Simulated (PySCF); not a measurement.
# (GeH3)2PPF2: NMR shifts at several levels of theory, part 1 of 2

Aim: compute the NMR shifts of (GeH3)2PPF2 (`FP(F)[P]([GeH3])[GeH3]`) at several levels, and see how far they spread and what each costs.

Computed with PySCF 2.14.0, with density-fitted response routines of our own, on a single molecule in the gas phase. Atoms count from 0, in the outputs and in this text.

**The experiment to reproduce.**

George Maxwell Hunter, The Preparation and Properties of Some Difluorophosphites, PhD thesis, University of Edinburgh, 1981 reports, for a solution: 31P shift of P1 against 85 % H3PO4 291 ppm; 31P shift of P3 against 85 % H3PO4 -192 ppm.

How close the calculation comes is told below.

**1. The starting structure**

12 atoms, charge 0, multiplicity 1; geometry from: GFN2-xTB.

Bonds of the start (Å): F0–P1 1.62, P1–F2 1.62, P1–P3 2.18, P3–Ge4 2.31, P3–Ge5 2.31, Ge4–H6 1.50, Ge4–H7 1.50, Ge4–H8 1.50, Ge5–H9 1.50, Ge5–H10 1.50, Ge5–H11 1.50.

**2. Optimising the geometry at PBE0-D3(BJ)/def2-SVP**

The job: settings as JSON, then the geometry in Å.

```
{"job": {"xc": "PBE0", "basis": "def2-SVP", "d3": "d3bj", "grid": 1, "kind": "geom"}, "charge": 0, "multiplicity": 1}
F      2.439954    -1.326398     1.245488
P      0.825785    -1.289114     1.161937
F      0.689378    -2.845573     0.744921
P      0.645555    -0.428907    -0.827703
Ge    -1.655034    -0.548557    -0.612760
Ge     0.863030     1.670781     0.118804
H     -2.320137     0.297682    -1.656685
H     -2.201166    -0.115070     0.719689
H     -2.104460    -1.961017    -0.834829
H      0.070833     1.895406     1.376937
H      0.445268     2.728860    -0.857888
H      2.302194     1.921221     0.454940
```

On the command line:

```sh
> OMP_NUM_THREADS=1 python probes_run.py task.json out
```

This one command runs all jobs of the session in turn.

Log:

```text
step   0  E = -5038.19848146  max force = 0.015030
step   1  E = -5038.20594260  max force = 0.004251
step   2  E = -5038.20647126  max force = 0.001164
step   3  E = -5038.20653206  max force = 0.000449
step   4  E = -5038.20661011  max force = 0.001012
step   5  E = -5038.20669884  max force = 0.001534
step   6  E = -5038.20686502  max force = 0.001302
step   7  E = -5038.20698910  max force = 0.000592
step   8  E = -5038.20703447  max force = 0.000381
step   9  E = -5038.20706114  max force = 0.000427
step  10  E = -5038.20707035  max force = 0.000526
step  11  E = -5038.20704399  max force = 0.000676
step  12  E = -5038.20708764  max force = 0.000716
step  13  E = -5038.20715896  max force = 0.000434
step  14  E = -5038.20718255  max force = 0.000440
step  15  E = -5038.20719099  max force = 0.000179
optimisation converged
```

Wall time 4.8 min (1 thread, shared host).

Relaxation path:

```csv
step,energy from step 0 (eV),largest force component (eV/Å)
0,0.0000,0.7729
1,-0.2030,0.2186
2,-0.2174,0.0599
3,-0.2191,0.0231
4,-0.2212,0.0520
5,-0.2236,0.0789
6,-0.2281,0.0670
7,-0.2315,0.0304
8,-0.2327,0.0196
9,-0.2335,0.0220
10,-0.2337,0.0270
11,-0.2330,0.0348
12,-0.2342,0.0368
13,-0.2361,0.0223
14,-0.2368,0.0226
15,-0.2370,0.0092
```

Close pairs (by a distance rule), those that changed most:

```csv
bond,before (Å),after (Å),change (Å)
P1–P3,2.175,2.231,+0.056
Ge4–H7,1.504,1.543,+0.039
Ge5–H9,1.504,1.542,+0.038
Ge4–H6,1.499,1.537,+0.038
Ge5–H10,1.499,1.537,+0.037
Ge5–H11,1.499,1.536,+0.037
Ge4–H8,1.499,1.534,+0.035
P3–Ge4,2.314,2.336,+0.022
```

The end geometry stands in the next job.

```csv
at the end point,value
point group (found at 0.08 Å tolerance),C1
"rotational constants (GHz, main isotopes)","0.914, 0.846, 0.477"
dipole moment (D),2.46
```

**3. Nuclear shieldings: HF/pcSseg-1**

The job: settings as JSON, then the geometry in Å.

```
{"job": {"kind": "nmr", "xc": "HF", "basis": "pcSseg-1", "pop": false}, "charge": 0, "multiplicity": 1}
F      2.724558    -1.378699     1.249353
P      1.110362    -1.369532     1.257859
F      0.859617    -2.874239     0.715057
P      0.797123    -0.346196    -0.699982
Ge    -1.496179    -0.785070    -0.647716
Ge     0.681721     1.791037     0.232141
H     -2.221851     0.420142    -1.267286
H     -1.976008    -0.994134     0.803607
H     -1.755954    -2.055324    -1.467950
H      0.081363     1.757373     1.651923
H     -0.202398     2.643527    -0.691645
H      2.104900     2.367143     0.285944
```

Method: GIAO HF/pcSseg-1 NMR shielding, non-relativistic, gas phase.

Log:

```text
final grid: 105368 points
cycle   1  E = -5033.9247643490  dE = -1.186e+00  |g| = 9.154e-01  |ddm| = 3.440e+00
cycle   2  E = -5034.0258639822  dE = -1.011e-01  |g| = 5.775e-01  |ddm| = 9.940e-01
cycle   3  E = -5034.0660392935  dE = -4.018e-02  |g| = 6.384e-02  |ddm| = 3.469e-01
cycle   4  E = -5034.0679604914  dE = -1.921e-03  |g| = 1.921e-02  |ddm| = 1.180e-01
cycle   5  E = -5034.0682045706  dE = -2.441e-04  |g| = 6.969e-03  |ddm| = 4.674e-02
cycle   6  E = -5034.0682329566  dE = -2.839e-05  |g| = 2.624e-03  |ddm| = 1.577e-02
cycle   7  E = -5034.0682379176  dE = -4.961e-06  |g| = 7.570e-04  |ddm| = 7.535e-03
cycle   8  E = -5034.0682384692  dE = -5.516e-07  |g| = 1.850e-04  |ddm| = 2.991e-03
cycle   9  E = -5034.0682384901  dE = -2.084e-08  |g| = 4.872e-05  |ddm| = 5.711e-04
cycle  10  E = -5034.0682384917  dE = -1.659e-09  |g| = 1.624e-05  |ddm| = 1.568e-04
cycle  11  E = -5034.0682384919  dE = -1.728e-10  |g| = 5.297e-06  |ddm| = 4.960e-05
converged SCF energy = -5034.0682384919

GIAO shielding tensors (ppm)
atom      isotropic    diamagn.    paramagn.     s11        s22        s33       span
  0 F      314.781     473.567    -158.785    166.000    299.586    478.757    312.756
  1 P       71.515     957.215    -885.700   -136.252      4.170    346.628    482.880
  2 F      325.049     474.827    -149.778    174.181    300.641    500.326    326.145
  3 P      587.940     966.147    -378.208    477.565    546.367    739.887    262.322
  4 Ge    1715.506    2757.431   -1041.925   1647.558   1733.685   1765.276    117.719
  5 Ge    1708.932    2757.165   -1048.233   1654.935   1702.971   1768.889    113.954
  6 H       28.002      29.670      -1.669     20.464     24.292     39.248     18.784
  7 H       27.889      28.980      -1.090     21.896     23.813     37.959     16.064
  8 H       27.757      29.274      -1.517     20.475     22.409     40.387     19.912
  9 H       27.799      28.750      -0.952     21.306     24.010     38.080     16.774
 10 H       27.918      29.477      -1.559     20.728     23.801     39.226     18.498
 11 H       27.763      29.069      -1.306     20.531     22.538     40.220     19.690
```

Wall time 24 s (1 thread, shared host).

Shifts follow as δ = σ(reference) − σ, with reference shieldings (ppm) from runs at the same level and on the same kind of geometry: 1H TMS 31.69, 19F CFCl3 246.4, 31P H3PO4 356.2, 73Ge GeMe4 1498. The references are single molecules in the gas phase, so shifts against H2O, NH3, PH3, H3PO4 or CFCl3 are not on the usual liquid scales and can be off by tens of ppm. Atoms listed in one row are averaged.

```csv
atoms,environment,σ (ppm),δ (ppm),measured
"H6, H7, H8, H9, H10, H11",hydrogen on a germanium bonded to P,27.85,3.83,–
"F0, F2",fluorine bonded to P,319.9,-73.6,–
P1,"phosphorus bonded to 2 F, P",71.5,284.7,291.0
P3,"phosphorus bonded to 2 Ge, P",587.9,-231.7,-192.0
"Ge4, Ge5","germanium bonded to P, 3 H",1712,-214,–
```

Measured data from: solution; George Maxwell Hunter, The Preparation and Properties of Some Difluorophosphites, PhD thesis, University of Edinburgh, 1981, against 85 % H3PO4.

**4. Shielding tensors: LDA/pcSseg-1**

Same as in step 3 but for these lines:

```diff
@@ -1,2 +1,2 @@
-{"job": {"kind": "nmr", "xc": "HF", "basis": "pcSseg-1", "pop": false}, "charge": 0, "multiplicity": 1}
+{"job": {"kind": "nmr", "xc": "LDA", "basis": "pcSseg-1", "pop": false}, "charge": 0, "multiplicity": 1}
 F      2.724558    -1.378699     1.249353
```

Level: GIAO LDA/pcSseg-1 NMR shielding, non-relativistic, gas phase.

Log:

```text
coarse grid: 53088 points
cycle   1  E = -5029.3365550139  dE = -8.573e-01  |g| = 1.750e+00  |ddm| = 3.587e+00
cycle   2  E = -5028.8409567545  dE =  4.956e-01  |g| = 2.485e+00  |ddm| = 2.224e+00
cycle   3  E = -5029.4787821367  dE = -6.378e-01  |g| = 6.202e-01  |ddm| = 1.955e+00
cycle   4  E = -5029.5444980188  dE = -6.572e-02  |g| = 1.303e-01  |ddm| = 5.294e-01
cycle   5  E = -5029.5460134702  dE = -1.515e-03  |g| = 3.327e-02  |ddm| = 1.100e-01
cycle   6  E = -5029.5462564708  dE = -2.430e-04  |g| = 1.348e-02  |ddm| = 6.147e-02
cycle   7  E = -5029.5463143110  dE = -5.784e-05  |g| = 3.858e-03  |ddm| = 2.577e-02
cycle   8  E = -5029.5463189838  dE = -4.673e-06  |g| = 1.368e-03  |ddm| = 8.221e-03
final grid: 105368 points
cycle   9  E = -5029.5461334193  dE =  1.970e-06  |g| = 2.737e-03  |ddm| = 7.600e-03
cycle  10  E = -5029.5461235819  dE =  9.837e-06  |g| = 6.045e-03  |ddm| = 1.512e-02
cycle  11  E = -5029.5461360205  dE = -1.244e-05  |g| = 5.104e-04  |ddm| = 1.015e-02
cycle  12  E = -5029.5461361056  dE = -8.510e-08  |g| = 7.932e-05  |ddm| = 8.509e-04
cycle  13  E = -5029.5461361070  dE = -1.475e-09  |g| = 1.403e-05  |ddm| = 9.059e-05
cycle  14  E = -5029.5461361071  dE = -2.910e-11  |g| = 6.072e-06  |ddm| = 1.548e-05
converged SCF energy = -5029.5461361071

GIAO shielding tensors (ppm)
atom      isotropic    diamagn.    paramagn.     s11        s22        s33       span
  0 F      212.236     471.369    -259.133     54.519    184.756    397.433    342.914
  1 P      -75.766     961.246   -1037.012   -226.615   -167.437    166.753    393.368
  2 F      223.974     473.162    -249.188     60.067    183.482    428.373    368.307
  3 P      461.159     968.654    -507.495    356.056    422.401    605.020    248.965
  4 Ge    1519.114    2758.383   -1239.269   1391.126   1557.197   1609.019    217.893
  5 Ge    1510.493    2758.060   -1247.566   1405.787   1511.183   1614.510    208.723
  6 H       26.658      28.474      -1.816     19.122     23.153     37.698     18.576
  7 H       26.379      27.958      -1.579     20.682     22.198     36.257     15.575
  8 H       26.450      28.102      -1.653     19.070     21.075     39.203     20.133
  9 H       26.314      27.776      -1.461     19.963     22.539     36.441     16.477
 10 H       26.584      28.280      -1.696     19.452     22.689     37.611     18.158
 11 H       26.411      27.876      -1.465     19.076     21.164     38.992     19.916
```

Run time: 34 s. Hardware: 1 thread, shared host.

This run: δ F0 -78.9, P1 351.6, P3 -185.3, Ge4 -288, H6 4.36 ppm (means over like atoms).

**5. Shielding tensors: PBE/pcSseg-1**

Same as in step 4 but for these lines:

```diff
@@ -1,2 +1,2 @@
-{"job": {"kind": "nmr", "xc": "LDA", "basis": "pcSseg-1", "pop": false}, "charge": 0, "multiplicity": 1}
+{"job": {"kind": "nmr", "xc": "PBE", "basis": "pcSseg-1", "pop": false}, "charge": 0, "multiplicity": 1}
 F      2.724558    -1.378699     1.249353
```

Method: GIAO PBE/pcSseg-1 NMR shielding, non-relativistic, gas phase.

Log:

```text
coarse grid: 53088 points
cycle   1  E = -5038.2622222001  dE = -8.451e-01  |g| = 1.676e+00  |ddm| = 3.604e+00
cycle   2  E = -5037.7222128049  dE =  5.400e-01  |g| = 2.482e+00  |ddm| = 2.306e+00
cycle   3  E = -5038.4120963908  dE = -6.899e-01  |g| = 5.924e-01  |ddm| = 1.986e+00
cycle   4  E = -5038.4712430845  dE = -5.915e-02  |g| = 1.232e-01  |ddm| = 4.965e-01
cycle   5  E = -5038.4724974375  dE = -1.254e-03  |g| = 3.398e-02  |ddm| = 1.086e-01
cycle   6  E = -5038.4727803762  dE = -2.829e-04  |g| = 1.426e-02  |ddm| = 6.789e-02
cycle   7  E = -5038.4728465673  dE = -6.619e-05  |g| = 3.796e-03  |ddm| = 2.692e-02
cycle   8  E = -5038.4728512167  dE = -4.649e-06  |g| = 1.058e-03  |ddm| = 7.816e-03
final grid: 105368 points
cycle   9  E = -5038.4726929299  dE =  8.727e-07  |g| = 1.933e-03  |ddm| = 5.489e-03
cycle  10  E = -5038.4726890102  dE =  3.920e-06  |g| = 3.942e-03  |ddm| = 9.845e-03
cycle  11  E = -5038.4726942021  dE = -5.192e-06  |g| = 4.014e-04  |ddm| = 6.488e-03
cycle  12  E = -5038.4726942514  dE = -4.930e-08  |g| = 6.012e-05  |ddm| = 6.388e-04
cycle  13  E = -5038.4726942523  dE = -9.477e-10  |g| = 1.732e-05  |ddm| = 7.730e-05
converged SCF energy = -5038.4726942523

GIAO shielding tensors (ppm)
atom      isotropic    diamagn.    paramagn.     s11        s22        s33       span
  0 F      220.516     471.652    -251.135     65.922    194.097    401.530    335.608
  1 P      -38.653     961.133    -999.786   -183.266   -121.905    189.211    372.477
  2 F      231.835     473.406    -241.571     71.829    193.356    430.321    358.491
  3 P      484.670     968.855    -484.185    383.953    448.549    621.507    237.554
  4 Ge    1533.049    2758.178   -1225.129   1421.237   1567.002   1610.909    189.672
  5 Ge    1524.881    2757.849   -1232.968   1433.037   1525.798   1615.810    182.773
  6 H       27.245      29.130      -1.885     19.836     23.775     38.123     18.287
  7 H       26.993      28.584      -1.591     21.361     22.873     36.746     15.386
  8 H       27.063      28.802      -1.739     19.862     21.795     39.532     19.671
  9 H       26.919      28.389      -1.469     20.652     23.193     36.913     16.261
 10 H       27.180      28.941      -1.761     20.161     23.322     38.056     17.895
 11 H       27.024      28.571      -1.547     19.869     21.873     39.332     19.462
```

Run time: 38 s. Hardware: 1 thread, shared host.

In short: δ F0 -81.4, P1 334.3, P3 -189.0, Ge4 -268, H6 4.13 ppm (means over like atoms).

(Continued in part 2 of 2.)
